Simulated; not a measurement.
# Ta2C: a test of stability by relaxation, part 2 of 3

The task, for Ta2C: break the symmetry and see whether a relaxation comes back and disturb the structure and relax it again.

DFT PBE, scalar-relativistic, plane waves, PAW.

### 5 Relaxation of the disturbed structure

The input, input.yaml:

```yaml
crystal:
  lattice:
    - [3.1222583856, 0.0, 0.0]
    - [-1.5611291928, 2.7039550791, 0.0]
    - [0.0, 0.0, 4.961027497]
  atoms:
    - { symbol: Ta, position: [0.341878406, 0.67579783, 0.2492955238] }
    - { symbol: Ta, position: [0.6469321512, 0.3195935907, 0.7533074782] }
    - { symbol: C, position: [0.0111894428, 0.0046085793, -0.002603002] }
basis:
  ecutwfc: 420
kpoints:
  mp_grid: { grid: [12, 12, 8] }
hamiltonian:
  xc: pbe
scf:
  occupations: { method: gaussian, width: 0.15 }
output:
  forces: true
  stress: true
  eigenvalues: true
  write_density: true
  write_potential: true
  elf: true
  volumetric_format: npy
relax:
  adjacent_minimum: "off"
  f_tol: 0.01
  max_steps: 80
  cell: { stress_tol: 0.1 }
```

The run is started by

```bash
$ dft run input.yaml --threads 1 --pin off --max-ram 2560MiB --backend cpu --events-out ev --progress --plain --runs-dir out
```

Standard output:

```text
Warning: RAYON_NUM_THREADS=1 ignored (pool sized by the plan → 1); use --threads N
Engine: dft, x86_64-unknown-linux-gnu
Pseudopotentials: kind: paw
Pseudopotential: Ta, paw, valence charge 13, recommended cutoff 420 eV (normal), Ta.paw
Pseudopotential: C, paw, valence charge 4, recommended cutoff 420 eV (normal), C.paw
Functional definition: PBE
  parameter kappa = 0.804
  parameter beta = 0.06672455060314922
  exchange = pbe_x(kappa = kappa, mu = beta*pi^2/3)
  correlation = pbe_c(beta = beta)
Crystal: 3 atoms, lattice volume = 41.883 Å³
Basis set: ecut = 420 eV, 809 PW (Γ), exchange–correlation on 48×48×72 points (8 copies of the dense FFT grid, shifted against one another)
Bands: 19, of which v1, the nominal top of the filled ones, is band 15 counted from 1 (14 counted from 0)
Symmetry: 1 space group operations
Space group: P1 (ITA 1), of the structure as read, at distance tolerance 3.5e-5 Å
k-points: 580 of 1152 (time reversal used)
Non-local potential: Ta, projectors of the file, l = 0: 3, l = 1: 2, l = 2: 2, l = 3: 1
Non-local potential: C, projectors of the file, l = 0: 2, l = 1: 2, l = 2: 1
PAW form: soft (Blöchl's): semilocal exchange-correlation on the pseudo side does not see the compensation charge
PAW one-centre angular grid: Ta, 590 points (default); XC on 64 Gauss nodes
PAW one-centre angular grid: C, 110 points (default); XC on 64 Gauss nodes
Initial density: superposition of atomic densities (neutral atoms: chi_scale 0, normalization atom), corrected by the library's trained network
Initial wavefunctions: pseudopotential atomic-orbital guess
Functional: x = pbe(κ = 0.804, μ = 0.2195149727645171), c = pbe(β = 0.06672455060314922)
SCF iter   1: F=—  HF=-20117.247532 eV  |F-HF|=—  |Δ(HF+E_count)|=         —  Δρ=8.14e-3  dr2=2.78e-2  ethr=1.77e-3  ⟨swp⟩=5.0  Hψ=49387  notcnv=0
preconditioner: auto → Kerker (q_TF=auto, 2.581 Å⁻¹)  [metal: Δε(μ)=0.012 eV  Ē_g=7.163 eV  σ=0.150 eV  W_gap=0.05  n_scr=10 (ndim 8)  ℏωp=21.5 eV  f_vac=0.000  D(μ)=0.61/eV (n_scr^D=2)]
SCF iter   2: F=—  HF=-20117.241609 eV  |F-HF|=—  |Δ(HF+E_count)|=   5.92e-3  Δρ=3.74e-3  dr2=4.87e-3  ethr=9.28e-5  ⟨swp⟩=1.1  Hψ=15785  notcnv=0
SCF iter   3: F=—  HF=-20117.240763 eV  |F-HF|=—  |Δ(HF+E_count)|=   8.46e-4  Δρ=1.31e-3  dr2=7.56e-4  ethr=1.62e-5  ⟨swp⟩=2.1  Hψ=12590  notcnv=0
SCF iter   4: F=—  HF=-20117.240604 eV  |F-HF|=—  |Δ(HF+E_count)|=   1.59e-4  Δρ=1.56e-4  dr2=1.04e-5  ethr=2.52e-6  ⟨swp⟩=2.0  Hψ=12785  notcnv=0
SCF iter   5: F=—  HF=-20117.240605 eV  |F-HF|=—  |Δ(HF+E_count)|=   1.48e-6  Δρ=3.87e-5  dr2=5.55e-7  ethr=3.47e-8  ⟨swp⟩=2.0  Hψ=14737  notcnv=0
SCF iter   6: F=-20117.240605 eV  HF=-20117.240605 eV  |F-HF|=5.07e-9  |Δ(HF+E_count)|=   1.05e-7  Δρ=6.13e-6  dr2=1.54e-8  ethr=3.33e-10  ⟨swp⟩=10.0  Hψ=79110  notcnv=0
SCF 1 converged in 6 iterations: F = -20117.240605 eV  dr2 = 1.54e-8
relax step   1: F+E_penalty+E_count = -20117.24060516 eV  Δ(F+E_penalty+E_count) = +0.000e0 eV  max|allowed force component| = 9.747e-1 eV/Å  Δτ_max = 0.0000 Å  P = +2.140 GPa  Ω = 41.883 Å³  (6 SCF iters, dr2 threshold 1.00e-7 eV, accepted)
Crystal: 3 atoms, lattice volume = 39.403 Å³
Basis set: ecut = 420 eV, 765 PW (Γ), exchange–correlation on 48×48×72 points (8 copies of the dense FFT grid, shifted against one another)
Initial density: handed on by an earlier stage of this run
Initial wavefunctions: those handed on with the density
iter 1 solved again at ethr=9.76e-4 eV; its pass at ethr=3.10e-3 eV (dr2=2.93e-1 eV) is discarded
SCF iter   1: F=—  HF=-20117.004659 eV  |F-HF|=—  |Δ(HF+E_count)|=         —  Δρ=1.88e-2  dr2=2.98e-1  ethr=9.76e-4  ⟨swp⟩=1.0  Hψ=80072  notcnv=0
preconditioner: auto → none  [metal: Δε(μ)=0.015 eV  Ē_g=7.162 eV  σ=0.150 eV  W_gap=0.06  n_scr=8 (ndim 8)  ℏωp=22.1 eV  f_vac=0.000  D(μ)=0.74/eV (n_scr^D=2)]
SCF iter   2: F=—  HF=-20116.951878 eV  |F-HF|=—  |Δ(HF+E_count)|=   5.28e-2  Δρ=7.51e-3  dr2=4.03e-2  ethr=9.76e-4  ⟨swp⟩=2.1  Hψ=17850  notcnv=0
SCF iter   3: F=—  HF=-20116.942717 eV  |F-HF|=—  |Δ(HF+E_count)|=   9.16e-3  Δρ=4.19e-3  dr2=2.59e-3  ethr=1.34e-4  ⟨swp⟩=2.0  Hψ=17575  notcnv=0
SCF iter   4: F=—  HF=-20116.942856 eV  |F-HF|=—  |Δ(HF+E_count)|=   1.39e-4  Δρ=7.75e-4  dr2=7.77e-5  ethr=8.62e-6  ⟨swp⟩=2.2  Hψ=13757  notcnv=0
SCF iter   5: F=—  HF=-20116.942869 eV  |F-HF|=—  |Δ(HF+E_count)|=   1.33e-5  Δρ=1.04e-4  dr2=1.26e-6  ethr=2.59e-7  ⟨swp⟩=2.5  Hψ=17005  notcnv=0
SCF iter   6: F=-20116.942870 eV  HF=-20116.942870 eV  |F-HF|=6.05e-9  |Δ(HF+E_count)|=   3.54e-7  Δρ=1.15e-5  dr2=2.53e-8  ethr=1.00e-9  ⟨swp⟩=11.0  Hψ=89738  notcnv=0
SCF 2 converged in 6 iterations: F = -20116.942870 eV  dr2 = 2.53e-8
relax step   2: F+E_penalty+E_count = -20116.94286970 eV  Δ(F+E_penalty+E_count) = +2.977e-1 eV  max|allowed force component| = 2.594e0 eV/Å  Δτ_max = 0.1343 Å  P = +15.768 GPa  Ω = 39.403 Å³  energy of the carried Pulay correction = +2.984e-3 eV  (6 SCF iters, dr2 threshold 3.00e-7 eV, rejected (line search))
Crystal: 3 atoms, lattice volume = 42.126 Å³
Basis set: ecut = 420 eV, 823 PW (Γ), exchange–correlation on 48×48×72 points (8 copies of the dense FFT grid, shifted against one another)
iter 1 solved again at ethr=6.00e-4 eV; its pass at ethr=3.10e-3 eV (dr2=1.80e-1 eV) is discarded
SCF iter   1: F=—  HF=-20117.333929 eV  |F-HF|=—  |Δ(HF+E_count)|=         —  Δρ=1.43e-2  dr2=1.80e-1  ethr=6.00e-4  ⟨swp⟩=1.0  Hψ=80151  notcnv=0
preconditioner: auto → Kerker (q_TF=auto, 2.578 Å⁻¹)  [metal: Δε(μ)=0.020 eV  Ē_g=7.119 eV  σ=0.150 eV  W_gap=0.07  n_scr=10 (ndim 8)  ℏωp=21.4 eV  f_vac=0.000  D(μ)=0.62/eV (n_scr^D=2)]
SCF iter   2: F=—  HF=-20117.309461 eV  |F-HF|=—  |Δ(HF+E_count)|=   2.45e-2  Δρ=8.21e-3  dr2=6.40e-2  ethr=6.00e-4  ⟨swp⟩=1.0  Hψ=11028  notcnv=0
SCF iter   3: F=—  HF=-20117.293865 eV  |F-HF|=—  |Δ(HF+E_count)|=   1.56e-2  Δρ=1.94e-3  dr2=5.56e-3  ethr=2.13e-4  ⟨swp⟩=2.1  Hψ=13807  notcnv=0
SCF iter   4: F=—  HF=-20117.292633 eV  |F-HF|=—  |Δ(HF+E_count)|=   1.23e-3  Δρ=6.99e-4  dr2=2.14e-4  ethr=1.85e-5  ⟨swp⟩=2.0  Hψ=15346  notcnv=0
SCF iter   5: F=—  HF=-20117.292578 eV  |F-HF|=—  |Δ(HF+E_count)|=   5.52e-5  Δρ=9.66e-5  dr2=3.63e-6  ethr=7.14e-7  ⟨swp⟩=2.0  Hψ=15440  notcnv=0
SCF iter   6: F=—  HF=-20117.292580 eV  |F-HF|=—  |Δ(HF+E_count)|=   2.18e-6  Δρ=2.27e-5  dr2=3.99e-7  ethr=1.21e-8  ⟨swp⟩=2.1  Hψ=15710  notcnv=0
SCF iter   7: F=—  HF=-20117.292580 eV  |F-HF|=—  |Δ(HF+E_count)|=   4.26e-8  Δρ=6.01e-6  dr2=3.04e-8  ethr=1.33e-9  ⟨swp⟩=2.0  Hψ=14626  notcnv=0
SCF iter   8: F=—  HF=-20117.292580 eV  |F-HF|=—  |Δ(HF+E_count)|=   4.19e-9  Δρ=1.84e-6  dr2=2.15e-9  ethr=1.01e-10  ⟨swp⟩=2.0  Hψ=14682  notcnv=0
SCF iter   9: F=-20117.292580 eV  HF=-20117.292580 eV  |F-HF|=1.09e-11  |Δ(HF+E_count)|=  1.75e-10  Δρ=3.69e-7  dr2=5.66e-11  ethr=1.00e-12  ⟨swp⟩=5.2  Hψ=56788  notcnv=0
SCF 3 converged in 9 iterations: F = -20117.292580 eV  dr2 = 5.66e-11
relax step   3: F+E_penalty+E_count = -20117.29257979 eV  Δ(F+E_penalty+E_count) = -5.197e-2 eV  max|allowed force component| = 2.250e-1 eV/Å  Δτ_max = 0.0583 Å  P = -1.557 GPa  Ω = 42.126 Å³  energy of the carried Pulay correction = -2.832e-4 eV  (9 SCF iters, accepted)
Crystal: 3 atoms, lattice volume = 41.879 Å³
Basis set: ecut = 420 eV, 821 PW (Γ), exchange–correlation on 48×48×72 points (8 copies of the dense FFT grid, shifted against one another)
iter 1 solved again at ethr=9.95e-6 eV; its pass at ethr=3.10e-3 eV (dr2=2.98e-3 eV) is discarded
SCF iter   1: F=—  HF=-20117.300729 eV  |F-HF|=—  |Δ(HF+E_count)|=         —  Δρ=2.89e-3  dr2=3.04e-3  ethr=9.95e-6  ⟨swp⟩=1.7  Hψ=71588  notcnv=0
preconditioner: auto → Kerker (q_TF=auto, 2.581 Å⁻¹)  [metal: Δε(μ)=0.025 eV  Ē_g=7.088 eV  σ=0.150 eV  W_gap=0.09  n_scr=10 (ndim 8)  ℏωp=21.5 eV  f_vac=0.000  D(μ)=0.63/eV (n_scr^D=2)]
SCF iter   2: F=—  HF=-20117.300056 eV  |F-HF|=—  |Δ(HF+E_count)|=   6.73e-4  Δρ=1.57e-3  dr2=8.82e-4  ethr=9.95e-6  ⟨swp⟩=1.7  Hψ=11568  notcnv=0
SCF iter   3: F=—  HF=-20117.299764 eV  |F-HF|=—  |Δ(HF+E_count)|=   2.93e-4  Δρ=2.89e-4  dr2=4.25e-5  ethr=2.94e-6  ⟨swp⟩=2.0  Hψ=14062  notcnv=0
SCF iter   4: F=—  HF=-20117.299755 eV  |F-HF|=—  |Δ(HF+E_count)|=   8.28e-6  Δρ=8.01e-5  dr2=1.77e-6  ethr=1.42e-7  ⟨swp⟩=2.0  Hψ=14370  notcnv=0
SCF iter   5: F=-20117.299755 eV  HF=-20117.299755 eV  |F-HF|=1.08e-8  |Δ(HF+E_count)|=   1.13e-7  Δρ=9.40e-6  dr2=3.06e-8  ethr=1.00e-9  ⟨swp⟩=10.7  Hψ=86109  notcnv=0
SCF 4 converged in 5 iterations: F = -20117.299755 eV  dr2 = 3.06e-8
relax step   4: F+E_penalty+E_count = -20117.29975515 eV  Δ(F+E_penalty+E_count) = -7.175e-3 eV  max|allowed force component| = 4.506e-3 eV/Å  Δτ_max = 0.0167 Å  P = +0.068 GPa  Ω = 41.879 Å³  energy of the carried Pulay correction = +5.082e-6 eV  (5 SCF iters, dr2 threshold 3.00e-7 eV, accepted)
Crystal: 3 atoms, lattice volume = 41.891 Å³
iter 1 solved again at ethr=1.26e-7 eV; its pass at ethr=3.10e-3 eV (dr2=3.77e-5 eV) is discarded
SCF iter   1: F=—  HF=-20117.299951 eV  |F-HF|=—  |Δ(HF+E_count)|=         —  Δρ=4.29e-4  dr2=6.11e-5  ethr=1.26e-7  ⟨swp⟩=2.8  Hψ=70013  notcnv=0
preconditioner: auto → Kerker (q_TF=auto, 2.581 Å⁻¹)  [metal: Δε(μ)=0.038 eV  Ē_g=7.082 eV  σ=0.150 eV  W_gap=0.14  n_scr=10 (ndim 8)  ℏωp=21.5 eV  f_vac=0.000  D(μ)=0.63/eV (n_scr^D=2)]
SCF iter   2: F=—  HF=-20117.299937 eV  |F-HF|=—  |Δ(HF+E_count)|=   1.36e-5  Δρ=2.45e-4  dr2=2.13e-5  ethr=1.26e-7  ⟨swp⟩=1.0  Hψ=11069  notcnv=0
SCF iter   3: F=-20117.299929 eV  HF=-20117.299929 eV  |F-HF|=5.79e-8  |Δ(HF+E_count)|=   7.84e-6  Δρ=2.46e-5  dr2=2.06e-7  ethr=1.00e-9  ⟨swp⟩=8.6  Hψ=81946  notcnv=0
SCF 5 converged in 3 iterations: F = -20117.299929 eV  dr2 = 2.06e-7
relax step   5: F+E_penalty+E_count = -20117.29992927 eV  Δ(F+E_penalty+E_count) = -1.741e-4 eV  max|allowed force component| = 3.337e-4 eV/Å  Δτ_max = 0.0017 Å  P = +0.003 GPa  Ω = 41.891 Å³  energy of the carried Pulay correction = -8.611e-6 eV  (3 SCF iters, dr2 threshold 3.00e-7 eV, accepted)
Initial wavefunctions: pseudopotential atomic-orbital guess (no wavefunctions were taken with the density)
iter 1 solved again at ethr=1.50e-7 eV; its pass at ethr=3.10e-3 eV (dr2=4.50e-5 eV) is discarded
SCF iter   1: F=—  HF=-20117.299938 eV  |F-HF|=—  |Δ(HF+E_count)|=         —  Δρ=2.46e-5  dr2=2.06e-7  ethr=1.50e-7  ⟨swp⟩=3.5  Hψ=76096  notcnv=0
preconditioner: auto → Kerker (q_TF=auto, 2.581 Å⁻¹)  [metal: Δε(μ)=0.039 eV  Ē_g=7.082 eV  σ=0.150 eV  W_gap=0.14  n_scr=10 (ndim 8)  ℏωp=21.5 eV  f_vac=0.000  D(μ)=0.63/eV (n_scr^D=2)]
SCF iter   2: F=—  HF=-20117.299939 eV  |F-HF|=—  |Δ(HF+E_count)|=   1.49e-6  Δρ=1.57e-5  dr2=9.00e-8  ethr=6.87e-10  ⟨swp⟩=2.1  Hψ=16428  notcnv=0
SCF iter   3: F=—  HF=-20117.299939 eV  |F-HF|=—  |Δ(HF+E_count)|=   1.18e-8  Δρ=1.49e-6  dr2=8.32e-10  ethr=3.00e-10  ⟨swp⟩=2.5  Hψ=18509  notcnv=0
SCF iter   4: F=-20117.299939 eV  HF=-20117.299939 eV  |F-HF|=4.73e-11  |Δ(HF+E_count)|=  1.56e-10  Δρ=5.01e-7  dr2=9.64e-11  ethr=1.00e-12  ⟨swp⟩=7.7  Hψ=57962  notcnv=0
SCF 6 converged in 4 iterations: F = -20117.299939 eV  dr2 = 9.64e-11
relax step   6: F+E_penalty+E_count = -20117.29993914 eV  Δ(F+E_penalty+E_count) = -9.871e-6 eV  max|allowed force component| = 2.388e-4 eV/Å  Δτ_max = 0.0000 Å  P = +0.002 GPa  Ω = 41.891 Å³  stress off target by 1.11e-2 GPa  SCF on the basis re-selected at this cell (its energy is not comparable with the rows above)  (4 SCF iters)
basis re-selected at this cell: Δ(F+E_penalty+E_count) = -9.871e-6 eV, ΔP = -0.000 GPa vs the last step (what re-selecting the basis moved, of the pressure what is left beyond the Pulay correction that the steps carried, after the strain that the cell walked since its last selection, with what the two solves' SCF thresholds leave and, on support functions, any second-order correction that the steps lacked; it is no measure of the basis error at this ecutwfc). This SCF's stress stands 1.11e-2 GPa from its target on what of the cell is left free (relax.cell.stress_tol is 1.00e-1 GPa) and its largest allowed force component is 2.39e-4 eV/Å (relax.f_tol is 1.00e-2 eV/Å): within both
SCF converged after 4 iterations
Free energy (F): -20117.299939 eV
Harris-Foulkes:  -20117.299939 eV  (|F-HF|=4.73e-11)
Internal energy: -20117.292857 eV  (E = F + TS)
E sigma→0 (E₀):  -20117.296398 eV
Entropy (-TS):   -0.007082 eV (-2.361 meV/atom)
Fermi energy:    18.264981 eV
--- Per-component energies (eV) ---
  E_band       = -199.415719
  E_kinetic    = 820.325118
  E_local      = -1202.695188  (includes V_loc(G=0)·N_el)
  E_nonlocal   = 54.547212
  E_hartree    = 415.007352
  E_xc         = -486.062525
  E_vxc        = -469.075892  (∫ρ·V_xc dr)
  E_paw        = -16892.168865  (= ΣΔE_a)
  E_vpaw       = -232.531927  (= ΣTr[D̂ρ^β])
  E_aug_tail   = 0.000285  (compensation charges beyond the density's cutoff)
  E_ewald      = -2826.246246
  E_smearing   = -0.007082  (= −TS)
  E_closure    = 0.000000  (closes the sum)
  Σ components = -20117.299939   (vs F -20117.299939, Δ=0.00e0)
--- Forces (eV/Å), atoms counted from 1 ---
  atom   1  Ta     0.00023883    -0.00004629    -0.00021549
  atom   2  Ta    -0.00018388     0.00007293     0.00020183
  atom   3  C     -0.00005497    -0.00002665     0.00001368
  max |Σ_I F_I| component: 2.06e-8 eV/Å
--- Stress (GPa, compression-positive) ---
        0.001664      -0.000245      -0.004564
       -0.000245      -0.003902      -0.002312
       -0.004564      -0.002312       0.008626
  P = ⅓ Tr σ = 0.0021 GPa (0.021 kbar)
--- Band table (eV; the first three rows and the last of 580) ---
  k-point 0: bands = ["-49.6326", "-49.5690", "-16.5853", "-15.9426", "-15.9426", "-15.8357", "-15.8357", "-15.7521", "5.2997", "11.4828", "14.6817", "14.6819", "15.1475", "18.2532", "18.7497", "18.7500", "19.3469", "19.3475", "20.5652"]
  k-point 1: bands = ["-49.6303", "-49.5714", "-16.5556", "-15.9386", "-15.9386", "-15.8398", "-15.8398", "-15.7857", "5.3619", "11.3630", "14.6425", "14.6427", "15.2592", "18.0717", "18.6038", "18.6041", "19.4991", "19.4995", "20.8107"]
  k-point 2: bands = ["-49.6234", "-49.5784", "-16.4705", "-15.9272", "-15.9272", "-15.8803", "-15.8513", "-15.8512", "5.5198", "11.0735", "14.5549", "14.5551", "15.5683", "17.6506", "18.3033", "18.3036", "19.9914", "19.9917", "21.2815"]
  k-point 579: bands = ["-49.5674", "-49.5671", "-16.5629", "-16.5370", "-16.0268", "-16.0103", "-15.9778", "-15.9588", "6.9111", "11.5464", "13.6825", "14.6930", "15.7681", "17.0253", "17.2009", "19.7406", "19.7533", "22.4399", "22.9518"]
--- Relaxed structure (5 steps of the walk, 4 accepted, 1 SCFs on fresh bases) ---
  F+E_penalty+E_count = -20117.29993914 eV   max|allowed force component| = 2.388e-4 eV/Å   (the final SCF, on the basis selected at the relaxed cell)
  cell:  # Å, volume = 41.8906 Å³
    - [3.122189196113109, 2.1726179584196186e-5, 7.654587040134878e-5]
    - [-1.5610757826331074, 2.7039256142709545, -2.4224248363709977e-5]
    - [0.00012162547776132066, 2.5775547172965757e-5, 4.962045343104041]
  atoms:
    - { symbol: Ta, position: [0.3333140269626801, 0.6666654124690217, 0.2525355578819172] }
    - { symbol: Ta, position: [0.6666851317254887, 0.33333421961932513, 0.7474645517898655] }
    - { symbol: C, position: [8.413118312576244e-7, 3.6791165330904365e-7, -1.0967178274768495e-7] }
```

It took 3.2 min on 1 thread of Intel Xeon Platinum 8488C (Sapphire Rapids), shared host; peak memory 0.82 GiB.

The steps of the relaxation:

```csv
step,energy from step 1 (eV/cell),largest force component (eV/Å),pressure (GPa),volume (Å³)
1,0.0000,0.9747,2.14,41.88
2,0.2977,2.5942,15.77,39.40
3,-0.0520,0.2250,-1.56,42.13
4,-0.0592,0.0045,0.07,41.88
5,-0.0593,0.0003,0.00,41.89
6,-0.0593,0.0002,0.00,41.89
```

Step 1 is the start. Step 6 repeats the geometry before it on a plane-wave basis chosen anew for that cell, so its energy need not be comparable with the rows above. Step 2 was tried and not accepted.

|  | before | after | change |
| --- | --- | --- | --- |
| a (Å) | 3.122 | 3.122 | 0.0 % |
| b (Å) | 3.122 | 3.122 | 0.0 % |
| c (Å) | 4.961 | 4.962 | 0.0 % |
| volume (Å³/atom) | 13.96 | 13.96 | 0.0 % |
| shortest distance (Å) | 2.103 | 2.195 | +4.4 % |
| space group (0.01 Å) | P1 | P-3m1 | changed |

Density in a lattice plane of the grid's cell (edges 3.12 and 4.96 Å, at 0.000 of the third edge), which holds C.

Ten even steps from ' ' (0.14 e/Å³) to '@' (1.76 e/Å³):
```
@@@@%%++--::..      ..::--++%%@@
####**==::..............::==**##
====--::::......::......::::--==
............::------::..........
        ....::======::....      
          ..::--==--::..        
            ..::::::..          
              ......            
                                
                                
                                
              ......            
            ..::::::..          
          ..::--==--::..        
        ....::======::....      
............::------::..........
====--::::......::......::::--==
####**==::..............::==**##
@@@@%%++--::..      ..::--++%%@@
@@@@@@**--::..      ..::--**@@@@
```
Columns run along the first of these edges and rows up along the second, over one cell in 16 and 20 even steps from the bottom left corner. Atoms in the plane (fractional): C at (0.00, 1.00).

ELF in the same plane.

Ten even steps from ' ' (0.01) to '@' (0.77):
```
::==%%@@@@##==::::::==##@@@@%%==
%%%%@@@@%%++::......::++%%@@@@%%
@@@@@@##++::::::::::::::++##@@@@
%%%%##++::::::------::..::++##%%
****==--..::--==++==--::..--==**
++==--::....--======--....::--==
====--::::..::------::..::::--==
++====----::::::::::::::----====
++++++++======------======++++++
++++++++++++++======++++++++++++
++++++++======------======++++++
++====----::::::::::::::----====
====--::::..::------::..::::--==
++==--::....--======--....::--==
****==--..::--==++==--::..--==**
%%%%##++::..::------::::::++##%%
@@@@@@##++::::::::::::::++##@@@@
%%%%@@@@%%++::......::++%%@@@@%%
::==%%@@@@##==::::::==##@@@@%%==
  ..**@@@@%%++------++%%@@@@**..
```
Columns run along the first of these edges and rows up along the second, over one cell in 16 and 20 even steps from the bottom left corner. Atoms in the plane (fractional): C at (0.00, 1.00).

Both are smooth fields of the valence electrons: close to the nuclei they are not physical.

Outside the cores ELF peaks at 0.78 in the shell around C, 0.7 Å from C; 0.75 between the atoms, 1.7 Å from Ta.

### 6 A further run, with the input changed

The input, input.yaml:

```yaml
crystal:
  lattice:
    - [3.1221891961, 2.17262e-05, 7.65459e-05]
    - [-1.5610757826, 2.7039256143, -2.42242e-05]
    - [0.0001216255, 2.57755e-05, 4.9620453431]
  atoms:
    - { symbol: Ta, position: [0.333314027, 0.6666654125, 0.2525355579] }
    - { symbol: Ta, position: [0.6666851317, 0.3333342196, 0.7474645518] }
    - { symbol: C, position: [8.413e-07, 3.679e-07, -1.097e-07] }
basis:
  ecutwfc: 420
kpoints:
  mp_grid: { grid: [12, 12, 8] }
hamiltonian:
  xc: pbe
  pseudopotentials: { kind: nc }
scf:
  occupations: { method: gaussian, width: 0.15 }
  max_iter: 50
output:
  forces: true
  eigenvalues: true
  stress: true
magnetization:
  spin_polarized: true
  spin_orbit: true
```

The run is started by

```bash
$ dft run input.yaml --threads 1 --pin off --max-ram 2560MiB --backend cpu --events-out ev --progress --plain --runs-dir out
```

Standard output:

```text
Error: 2 input errors — fix all and re-run
  1. inconsistent input (magnetization.spin_orbit, magnetization.noncollinear): true requires noncollinear: true — spin–orbit coupling acts on 2-spinor wavefunctions; set both flags
  2. inconsistent input (magnetization.spin_orbit, hamiltonian.pseudopotentials.kind): true requires a fully-relativistic hamiltonian.pseudopotentials.kind (nc_fr or paw_fr), or kind: all_electron without datasets and paw, which then solves Dirac's equation on LAPW. paw_fr resolves this project's PAW files (source: dft) by j as it reads them
```

Wall time 0.02 s (1 thread of Intel Xeon Platinum 8488C (Sapphire Rapids), shared host); peak memory 0.043 GiB.

### 7 Reading the log

The program refused the input before any cycle. It says: «2 input errors — fix all and re-run 1. inconsistent input (magnetization.spin_orbit, magnetization.noncollinear): true requires noncollinear: true — spin–orbit coupling acts on 2-spinor wavefunctions; set both flags»

The suspect setting: magnetization.spin_orbit is true. The potentials chosen hold no spin-orbit term, or the run isn't non-collinear.

Remedy: delete magnetization.spin_orbit (the default then holds).

### 8 The disturbance

All atoms moved at random, sigma 0.1 Å a component. Displacements in the unstrained cell, with the mean shift removed:

```csv
atom,ux (Å),uy (Å),uz (Å)
Ta1,0.045,-0.052,0.032
Ta2,-0.105,-0.064,0.063
C3,0.060,0.116,-0.095
```

(Part 2 of 3 ends here.)
